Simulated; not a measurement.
**RhGe (P2_13): equation of state**

Aim: the bulk modulus of RhGe (P2_13) from energies at several volumes around the relaxed one, with shape and atoms relaxed at each.

Method: DFT PBE, scalar-relativistic, plane waves, PAW.

These runs use a low cutoff (300 eV) and a coarse mesh on purpose, to show what cheap settings give: their numbers aren't properties of the material.

**1. The system as given**

Symmetry: P2_13, No. 198, cubic system. Conventional cell: a = 4.927 Å, b = 4.927 Å, c = 4.927 Å, α = 90.00°, β = 90.00°, γ = 90.00°. Around Ge (site symmetry 3) lie 4 Rh at 2.45 to 2.50 Å. Rh (site symmetry 3) is surrounded by 4 Ge at 2.45 to 2.50 Å.

As a file:

```cif
data_structure
_symmetry_space_group_name_H-M 'P2_13'
_symmetry_Int_Tables_number 198
_cell_length_a 4.9269
_cell_length_b 4.9269
_cell_length_c 4.9269
_cell_angle_alpha 90.000
_cell_angle_beta 90.000
_cell_angle_gamma 90.000
_cell_volume 119.60
loop_
_atom_site_label
_atom_site_type_symbol
_atom_site_symmetry_multiplicity
_atom_site_Wyckoff_symbol
_atom_site_fract_x
_atom_site_fract_y
_atom_site_fract_z
_atom_site_occupancy
Ge1 Ge 4 a 0.16379 0.33621 0.66379 1
Rh1 Rh 4 a 0.87659 0.62341 0.37659 1
```

An earlier run at PBE left this cell at 14.950 Å³/atom and 0.03 GPa (4×4×4 mesh).

Volume factors to run: 0.980, 1.020, 0.960, 1.040.

**2. At 0.980 of the relaxed volume**

Contents of input.yaml:

```yaml
crystal:
  lattice:
    - [4.8938286291, 0.0, 0.0]
    - [0.0, 4.8938286291, 0.0]
    - [0.0, 0.0, 4.8938286291]
  atoms:
    - { symbol: Ge, position: [0.1637869131, 0.3362130869, 0.6637869131] }
    - { symbol: Ge, position: [0.3362130869, 0.6637869131, 0.1637869131] }
    - { symbol: Ge, position: [0.6637869131, 0.1637869131, 0.3362130869] }
    - { symbol: Ge, position: [0.8362130869, 0.8362130869, 0.8362130869] }
    - { symbol: Rh, position: [0.8765881339, 0.6234118661, 0.3765881339], spin: 0.05 }
    - { symbol: Rh, position: [0.6234118661, 0.3765881339, 0.8765881339], spin: 0.05 }
    - { symbol: Rh, position: [0.3765881339, 0.8765881339, 0.6234118661], spin: 0.05 }
    - { symbol: Rh, position: [0.1234118661, 0.1234118661, 0.1234118661], spin: 0.05 }
basis:
  ecutwfc: 300
  ecutrho_ratio: 4
kpoints:
  mp_grid: { grid: [4, 4, 4] }
hamiltonian:
  xc: pbe
scf:
  occupations: { method: gaussian, width: 0.05 }
output:
  forces: true
  stress: true
  eigenvalues: true
  populations: true
magnetization:
  spin_polarized: true
relax:
  f_tol: 0.01
  max_steps: 40
```

On the command line:

```sh
dft run input.yaml --threads 2 --pin off --max-ram 5120MiB --backend cpu --events-out ev --progress --plain --runs-dir out
```

Output (excerpt; [...] marks lines left out):

```text
Warning: basis.ecutwfc = 300 eV is below the records' recommended 420 eV, and the density's cutoff is lower with it unless basis.ecutrho_ratio is high enough to keep the records' density cutoff: compare with a run at a higher cutoff
Warning: basis.ecutrho_ratio = 4 (ecutrho = 1200 eV) is below the records' recommended 1680 eV
Warning: output.stress: scf.convergence.dr2_threshold = 1e-7 eV (the SCF's general default) is looser than the 8e-10 eV advised for a printed stress (1e-10 eV for each atom of the cell: 8). What an SCF threshold leaves in a stress goes as its square root, and in the free energy as the [...]
Warning: RAYON_NUM_THREADS=2 ignored (pool sized by the plan → 2); use --threads N
[...]
Pseudopotentials: kind: paw
Pseudopotential: Ge, paw, valence charge 14, recommended cutoff 420 eV (normal), Ge.paw
Pseudopotential: Rh, paw, valence charge 17, recommended cutoff 420 eV (normal), Rh.paw
Functional definition: PBE
[...]
Crystal: 8 atoms, lattice volume = 117.205 Å³
Basis set: ecut = 300 eV, 1357 PW (Γ), exchange–correlation on 60×60×60 points (8 copies of the dense FFT grid, shifted against one another)
Bands: 75, of which v1, the nominal top of the filled ones, is band 62 counted from 1 (61 counted from 0)
Symmetry: 12 space group operations
Space group: P213 (ITA 198), of the structure as read, at distance tolerance 4.9e-5 Å
Magnetic group: BNS 198.9 (UNI 1511), of the structure as read, at distance tolerance 4.9e-5 Å
k-points: 11 of 64 (time reversal used)
[...]
Starting moments: Σ|m| = 0.2 μB on 4 of 8 sites
[...]
SCF iter   1: F=—  HF=-42797.141976 eV  |F-HF|=—  |Δ(HF+E_count)|=         —  Δρ=3.84e-2 (↑3.84e-2 ↓3.68e-2)  dr2=6.29e0  dr2_m=1.41e-3  M=0.051 μB ∫|m|=0.095 μB  β_m=0.30  ethr=3.10e-3  ⟨swp⟩=4.6  Hψ=4943  notcnv=0  defer=33
[...]
WARN: the starting moments were not kept: the SCF closed with an absolute magnetisation of 2.0e-6 μB, where they sum to 0.2 μB in size (4 sites). That is at most 0.1 of that sum. Measured as dr2_m measures the in/out step, that magnetisation stands 2.7e-13 eV from none, at or under the [...]
E sigma→0 (E₀):  -42794.258425 eV
Entropy (-TS):   -0.004772 eV (-0.596 meV/atom)
Fermi energy:    18.150198 eV
[...]
--- Forces (eV/Å), atoms counted from 1 ---
  atom   1  Ge     0.00012792    -0.00012792     0.00012792
  atom   2  Ge    -0.00012792     0.00012792     0.00012792
  atom   3  Ge     0.00012792     0.00012792    -0.00012792
  atom   4  Ge    -0.00012792    -0.00012792    -0.00012792
  atom   5  Rh    -0.00051389     0.00051389    -0.00051389
  atom   6  Rh     0.00051389    -0.00051389    -0.00051389
  atom   7  Rh    -0.00051389    -0.00051389     0.00051389
  atom   8  Rh     0.00051389     0.00051389     0.00051389
[...]
--- Stress (GPa, compression-positive) ---
        2.198557      -0.000000       0.000000
       -0.000000       2.198557       0.000000
       -0.000000       0.000000       2.198557
  P = ⅓ Tr σ = 2.1986 GPa (21.986 kbar)
--- Band table (eV; the first three rows and the last of 22) ---
[...]
--- Relaxed structure (5 steps of the walk, 4 accepted, 0 SCFs on fresh bases) ---
  F+E_penalty+E_count = -42794.26081051 eV   max|allowed force component| = 5.139e-4 eV/Å
  atoms:
    - { symbol: Ge, position: [0.1621520516151417, 0.3378479483848583, 0.6621520516151418] }
    - { symbol: Ge, position: [0.3378479483848583, 0.6621520516151418, 0.1621520516151417] }
    - { symbol: Ge, position: [0.6621520516151418, 0.1621520516151417, 0.3378479483848583] }
    - { symbol: Ge, position: [0.8378479483848582, 0.8378479483848582, 0.8378479483848582] }
    - { symbol: Rh, position: [0.8715979655266811, 0.628402034473319, 0.37159796552668106] }
    - { symbol: Rh, position: [0.628402034473319, 0.37159796552668106, 0.8715979655266811] }
    - { symbol: Rh, position: [0.37159796552668106, 0.8715979655266811, 0.628402034473319] }
    - { symbol: Rh, position: [0.128402034473319, 0.128402034473319, 0.128402034473319] }
--- Löwdin populations: 8 sites ---
  site symbol       q [e]    m [muB]
     0     Ge     14.0355     0.0000
     1     Ge     14.0355     0.0000
     2     Ge     14.0355     0.0000
     3     Ge     14.0355     0.0000
     4     Rh     16.8502     0.0000
     5     Rh     16.8502     0.0000
     6     Rh     16.8502     0.0000
     7     Rh     16.8502     0.0000
  spilling = 0.003687 (of n_electrons = 124.000000)
```

It took 40 s on 2 threads of Arm Neoverse V1, shared host; peak memory 0.42 GiB.

The steps of the relaxation:

```csv
step,energy from step 1 (meV/atom),largest force component (eV/Å)
1,0.0,0.071
2,-0.7,0.053
3,-1.3,0.034
4,-1.3,0.044
5,-1.4,0.001
```

Step 1 is the start. Step 4 was tried and not accepted. The run keeps the 12 symmetry operations that it found, so it can't reach a distortion that breaks them.

Result: volume 14.651 Å³/atom, pressure 2.20 GPa, a metal on this mesh, no moment left.

**3. Volume × 1.020**

Changes to input.yaml since step 2:

```diff
@@ -2,5 +2,5 @@
   lattice:
-    - [4.8938286291, 0.0, 0.0]
-    - [0.0, 4.8938286291, 0.0]
-    - [0.0, 0.0, 4.8938286291]
+    - [4.9595254433, 0.0, 0.0]
+    - [0.0, 4.9595254433, 0.0]
+    - [0.0, 0.0, 4.9595254433]
   atoms:
```

On the command line:

```sh
dft run input.yaml --threads 2 --pin off --max-ram 5120MiB --backend cpu --events-out ev --progress --plain --runs-dir out
```

Output (excerpt; [...] marks lines left out):

```text
Warning: basis.ecutwfc = 300 eV is below the records' recommended 420 eV, and the density's cutoff is lower with it unless basis.ecutrho_ratio is high enough to keep the records' density cutoff: compare with a run at a higher cutoff
Warning: basis.ecutrho_ratio = 4 (ecutrho = 1200 eV) is below the records' recommended 1680 eV
Warning: output.stress: scf.convergence.dr2_threshold = 1e-7 eV (the SCF's general default) is looser than the 8e-10 eV advised for a printed stress (1e-10 eV for each atom of the cell: 8). What an SCF threshold leaves in a stress goes as its square root, and in the free energy as the [...]
Warning: RAYON_NUM_THREADS=2 ignored (pool sized by the plan → 2); use --threads N
[...]
[... 4 set-up lines as earlier in the session ...]
[...]
Crystal: 8 atoms, lattice volume = 121.989 Å³
Basis set: ecut = 300 eV, 1419 PW (Γ), exchange–correlation on 60×60×60 points (8 copies of the dense FFT grid, shifted against one another)
Bands: 75, of which v1, the nominal top of the filled ones, is band 62 counted from 1 (61 counted from 0)
[... 1 set-up line as earlier in the session ...]
[...]
WARN: the starting moments were not kept: the SCF closed with an absolute magnetisation of 2.1e-5 μB, where they sum to 0.2 μB in size (4 sites). That is at most 0.1 of that sum. Measured as dr2_m measures the in/out step, that magnetisation stands 5.3e-11 eV from none, at or under the [...]
       -1.727608      -0.000000      -0.000000
       -0.000000      -1.727608       0.000000
        0.000000      -0.000000      -1.727608
  P = ⅓ Tr σ = -1.7276 GPa (-17.276 kbar)
--- Band table (eV; the first three rows and the last of 22) ---
[...]
--- Relaxed structure (6 steps of the walk, 6 accepted, 0 SCFs on fresh bases) ---
  F+E_penalty+E_count = -42794.25208133 eV   max|allowed force component| = 9.461e-4 eV/Å
  atoms:
    - { symbol: Ge, position: [0.16538445577354788, 0.33461554422645207, 0.6653844557735479] }
    - { symbol: Ge, position: [0.33461554422645207, 0.6653844557735479, 0.16538445577354788] }
    - { symbol: Ge, position: [0.6653844557735479, 0.16538445577354788, 0.3346155442264521] }
    - { symbol: Ge, position: [0.8346155442264521, 0.8346155442264521, 0.8346155442264521] }
    - { symbol: Rh, position: [0.8811487702941587, 0.6188512297058412, 0.3811487702941587] }
    - { symbol: Rh, position: [0.6188512297058412, 0.38114877029415867, 0.8811487702941587] }
    - { symbol: Rh, position: [0.38114877029415867, 0.8811487702941587, 0.6188512297058412] }
    - { symbol: Rh, position: [0.11885122970584125, 0.11885122970584125, 0.11885122970584125] }
--- Löwdin populations: 8 sites ---
  site symbol       q [e]    m [muB]
     0     Ge     14.0372     0.0000
     1     Ge     14.0372     0.0000
     2     Ge     14.0372     0.0000
     3     Ge     14.0372     0.0000
     4     Rh     16.8506    -0.0000
     5     Rh     16.8506    -0.0000
     6     Rh     16.8506    -0.0000
     7     Rh     16.8506    -0.0000
  spilling = 0.003622 (of n_electrons = 124.000000)
```

It took 44 s on 2 threads of Arm Neoverse V1, shared host; peak memory 0.43 GiB.

Relaxation path:

```csv
step,energy from step 1 (meV/atom),largest force component (eV/Å)
1,0.0,0.065
2,-0.7,0.050
3,-1.0,0.058
4,-1.2,0.039
5,-1.3,0.001
6,-1.3,0.001
```

Step 1 is the start. The run keeps the 12 symmetry operations that it found, so it can't reach a distortion that breaks them.

This gives: volume 15.249 Å³/atom, pressure -1.73 GPa, metallic, no moment left.

**4. Volume × 0.960**

Contents of input.yaml:

```yaml
crystal:
  lattice:
    - [4.8603082029, 0.0, 0.0]
    - [0.0, 4.8603082029, 0.0]
    - [0.0, 0.0, 4.8603082029]
  atoms:
    - { symbol: Ge, position: [0.1621520516, 0.3378479484, 0.6621520516] }
    - { symbol: Ge, position: [0.3378479484, 0.6621520516, 0.1621520516] }
    - { symbol: Ge, position: [0.6621520516, 0.1621520516, 0.3378479484] }
    - { symbol: Ge, position: [0.8378479484, 0.8378479484, 0.8378479484] }
    - { symbol: Rh, position: [0.8715979655, 0.6284020345, 0.3715979655], spin: 0.05 }
    - { symbol: Rh, position: [0.6284020345, 0.3715979655, 0.8715979655], spin: 0.05 }
    - { symbol: Rh, position: [0.3715979655, 0.8715979655, 0.6284020345], spin: 0.05 }
    - { symbol: Rh, position: [0.1284020345, 0.1284020345, 0.1284020345], spin: 0.05 }
basis:
  ecutwfc: 300
  ecutrho_ratio: 4
kpoints:
  mp_grid: { grid: [4, 4, 4] }
hamiltonian:
  xc: pbe
scf:
  occupations: { method: gaussian, width: 0.05 }
output:
  forces: true
  stress: true
  eigenvalues: true
  populations: true
magnetization:
  spin_polarized: true
relax:
  f_tol: 0.01
  max_steps: 40
```

On the command line:

```sh
dft run input.yaml --threads 2 --pin off --max-ram 5120MiB --backend cpu --events-out ev --progress --plain --runs-dir out
```

Output (excerpt; [...] marks lines left out):

```text
Warning: basis.ecutwfc = 300 eV is below the records' recommended 420 eV, and the density's cutoff is lower with it unless basis.ecutrho_ratio is high enough to keep the records' density cutoff: compare with a run at a higher cutoff
Warning: basis.ecutrho_ratio = 4 (ecutrho = 1200 eV) is below the records' recommended 1680 eV
Warning: output.stress: scf.convergence.dr2_threshold = 1e-7 eV (the SCF's general default) is looser than the 8e-10 eV advised for a printed stress (1e-10 eV for each atom of the cell: 8). What an SCF threshold leaves in a stress goes as its square root, and in the free energy as the [...]
Warning: RAYON_NUM_THREADS=2 ignored (pool sized by the plan → 2); use --threads N
[...]
[... 4 set-up lines as earlier in the session ...]
[...]
Crystal: 8 atoms, lattice volume = 114.813 Å³
Basis set: ecut = 300 eV, 1357 PW (Γ), exchange–correlation on 60×60×60 points (8 copies of the dense FFT grid, shifted against one another)
Bands: 75, of which v1, the nominal top of the filled ones, is band 62 counted from 1 (61 counted from 0)
[... 1 set-up line as earlier in the session ...]
[...]
WARN: the starting moments were not kept: the SCF closed with an absolute magnetisation of 1.2e-6 μB, where they sum to 0.2 μB in size (4 sites). That is at most 0.1 of that sum. Measured as dr2_m measures the in/out step, that magnetisation stands 1.0e-13 eV from none, at or under the [...]
        5.123098      -0.000000       0.000000
       -0.000000       5.123098       0.000000
        0.000000       0.000000       5.123098
  P = ⅓ Tr σ = 5.1231 GPa (51.231 kbar)
--- Band table (eV; the first three rows and the last of 22) ---
[...]
--- Relaxed structure (5 steps of the walk, 4 accepted, 0 SCFs on fresh bases) ---
  F+E_penalty+E_count = -42794.19431064 eV   max|allowed force component| = 1.629e-4 eV/Å
  atoms:
    - { symbol: Ge, position: [0.16077396873416747, 0.33922603126583256, 0.6607739687341675] }
    - { symbol: Ge, position: [0.33922603126583256, 0.6607739687341675, 0.16077396873416747] }
    - { symbol: Ge, position: [0.6607739687341675, 0.16077396873416747, 0.33922603126583256] }
    - { symbol: Ge, position: [0.8392260312658326, 0.8392260312658326, 0.8392260312658326] }
    - { symbol: Rh, position: [0.8667432927448259, 0.6332567072551742, 0.3667432927448258] }
    - { symbol: Rh, position: [0.6332567072551742, 0.3667432927448258, 0.8667432927448259] }
    - { symbol: Rh, position: [0.3667432927448258, 0.8667432927448259, 0.6332567072551742] }
    - { symbol: Rh, position: [0.13325670725517422, 0.13325670725517422, 0.13325670725517422] }
--- Löwdin populations: 8 sites ---
  site symbol       q [e]    m [muB]
     0     Ge     14.0333    -0.0000
     1     Ge     14.0333    -0.0000
     2     Ge     14.0333    -0.0000
     3     Ge     14.0333    -0.0000
     4     Rh     16.8513     0.0000
     5     Rh     16.8513     0.0000
     6     Rh     16.8513     0.0000
     7     Rh     16.8513     0.0000
  spilling = 0.003724 (of n_electrons = 124.000000)
```

Wall time 39 s (2 threads of Arm Neoverse V1, shared host); peak memory 0.42 GiB.

How the relaxation went:

```csv
step,energy from step 1 (meV/atom),largest force component (eV/Å)
1,0.0,0.064
2,-0.5,0.050
3,-1.1,0.042
4,-1.1,0.047
5,-1.2,0.000
```

Step 1 is the start. Step 4 was tried and not accepted.

In short: volume 14.352 Å³/atom, pressure 5.12 GPa, no gap, no moment left.

**5. Scaling the volume by 1.040**

Contents of input.yaml:

```yaml
crystal:
  lattice:
    - [4.9917310564, 0.0, 0.0]
    - [0.0, 4.9917310564, 0.0]
    - [0.0, 0.0, 4.9917310564]
  atoms:
    - { symbol: Ge, position: [0.1653844558, 0.3346155442, 0.6653844558] }
    - { symbol: Ge, position: [0.3346155442, 0.6653844558, 0.1653844558] }
    - { symbol: Ge, position: [0.6653844558, 0.1653844558, 0.3346155442] }
    - { symbol: Ge, position: [0.8346155442, 0.8346155442, 0.8346155442] }
    - { symbol: Rh, position: [0.8811487703, 0.6188512297, 0.3811487703], spin: 0.05 }
    - { symbol: Rh, position: [0.6188512297, 0.3811487703, 0.8811487703], spin: 0.05 }
    - { symbol: Rh, position: [0.3811487703, 0.8811487703, 0.6188512297], spin: 0.05 }
    - { symbol: Rh, position: [0.1188512297, 0.1188512297, 0.1188512297], spin: 0.05 }
basis:
  ecutwfc: 300
  ecutrho_ratio: 4
kpoints:
  mp_grid: { grid: [4, 4, 4] }
hamiltonian:
  xc: pbe
scf:
  occupations: { method: gaussian, width: 0.05 }
output:
  forces: true
  stress: true
  eigenvalues: true
  populations: true
magnetization:
  spin_polarized: true
relax:
  f_tol: 0.01
  max_steps: 40
```

On the command line:

```sh
dft run input.yaml --threads 2 --pin off --max-ram 5120MiB --backend cpu --events-out ev --progress --plain --runs-dir out
```

Output (excerpt; [...] marks lines left out):

```text
Warning: basis.ecutwfc = 300 eV is below the records' recommended 420 eV, and the density's cutoff is lower with it unless basis.ecutrho_ratio is high enough to keep the records' density cutoff: compare with a run at a higher cutoff
Warning: basis.ecutrho_ratio = 4 (ecutrho = 1200 eV) is below the records' recommended 1680 eV
Warning: output.stress: scf.convergence.dr2_threshold = 1e-7 eV (the SCF's general default) is looser than the 8e-10 eV advised for a printed stress (1e-10 eV for each atom of the cell: 8). What an SCF threshold leaves in a stress goes as its square root, and in the free energy as the [...]
Warning: RAYON_NUM_THREADS=2 ignored (pool sized by the plan → 2); use --threads N
[...]
[... 4 set-up lines as earlier in the session ...]
[...]
Crystal: 8 atoms, lattice volume = 124.381 Å³
Basis set: ecut = 300 eV, 1419 PW (Γ), exchange–correlation on 60×60×60 points (8 copies of the dense FFT grid, shifted against one another)
Bands: 75, of which v1, the nominal top of the filled ones, is band 62 counted from 1 (61 counted from 0)
[... 1 set-up line as earlier in the session ...]
[...]
WARN: the starting moments were not kept: the SCF closed with an absolute magnetisation of 2.2e-5 μB, where they sum to 0.2 μB in size (4 sites). That is at most 0.1 of that sum. Measured as dr2_m measures the in/out step, that magnetisation stands 5.6e-11 eV from none, at or under the [...]
       -3.468253      -0.000000      -0.000000
       -0.000000      -3.468253      -0.000000
        0.000000       0.000000      -3.468253
  P = ⅓ Tr σ = -3.4683 GPa (-34.683 kbar)
--- Band table (eV; the first three rows and the last of 22) ---
[...]
--- Relaxed structure (5 steps of the walk, 5 accepted, 0 SCFs on fresh bases) ---
  F+E_penalty+E_count = -42794.24066309 eV   max|allowed force component| = 9.019e-4 eV/Å
  atoms:
    - { symbol: Ge, position: [0.1669608042879112, 0.3330391957120888, 0.6669608042879112] }
    - { symbol: Ge, position: [0.3330391957120888, 0.6669608042879112, 0.1669608042879112] }
    - { symbol: Ge, position: [0.6669608042879112, 0.1669608042879112, 0.3330391957120888] }
    - { symbol: Ge, position: [0.8330391957120886, 0.8330391957120886, 0.8330391957120886] }
    - { symbol: Rh, position: [0.8852660942445398, 0.6147339057554603, 0.38526609424453967] }
    - { symbol: Rh, position: [0.6147339057554603, 0.38526609424453967, 0.8852660942445398] }
    - { symbol: Rh, position: [0.38526609424453967, 0.8852660942445398, 0.6147339057554603] }
    - { symbol: Rh, position: [0.11473390575546032, 0.11473390575546032, 0.11473390575546032] }
--- Löwdin populations: 8 sites ---
  site symbol       q [e]    m [muB]
     0     Ge     14.0372     0.0000
     1     Ge     14.0372     0.0000
     2     Ge     14.0372     0.0000
     3     Ge     14.0372     0.0000
     4     Rh     16.8514    -0.0000
     5     Rh     16.8514    -0.0000
     6     Rh     16.8514    -0.0000
     7     Rh     16.8514    -0.0000
  spilling = 0.003595 (of n_electrons = 124.000000)
```

Run time: 40 s. Hardware: 2 threads of Arm Neoverse V1, shared host; peak memory 0.43 GiB.

The steps of the relaxation:

```csv
step,energy from step 1 (meV/atom),largest force component (eV/Å)
1,0.0,0.069
2,-0.8,0.048
3,-1.2,0.026
4,-1.3,0.001
5,-1.3,0.001
```

Step 1 is the start. The run keeps the 12 symmetry operations that it found, so it can't reach a distortion that breaks them.

Read off: volume 15.548 Å³/atom, pressure -3.47 GPa, metallic, no moment left.

**6. Energy and pressure against volume**

Energies have the smearing extrapolated to zero and count from the lowest point.

```csv
volume (Å³/atom),energy (meV/atom),pressure (GPa),gap (eV)
14.352,13.26,5.12,metal
14.651,4.99,2.20,metal
14.950,0.00,0.03,metal
15.249,6.09,-1.73,metal
15.548,7.51,-3.47,metal
```

volume (Å³/atom), energy (meV/atom) and a bar:
```
    14.35       13.3 ##############################
    14.65        5.0 ###########
    14.95        0.0 
    15.25        6.1 ##############
    15.55        7.5 #################
```

**7. Outcome**

```
quantity                    value
     fit  poor, no modulus quoted
```

These are values at 0 K without zero-point motion. The starting moments of this run died out; other starts can end magnetic.

These runs use a low cutoff (300 eV) and a coarse mesh on purpose, to show what cheap settings give: their numbers aren't properties of the material.
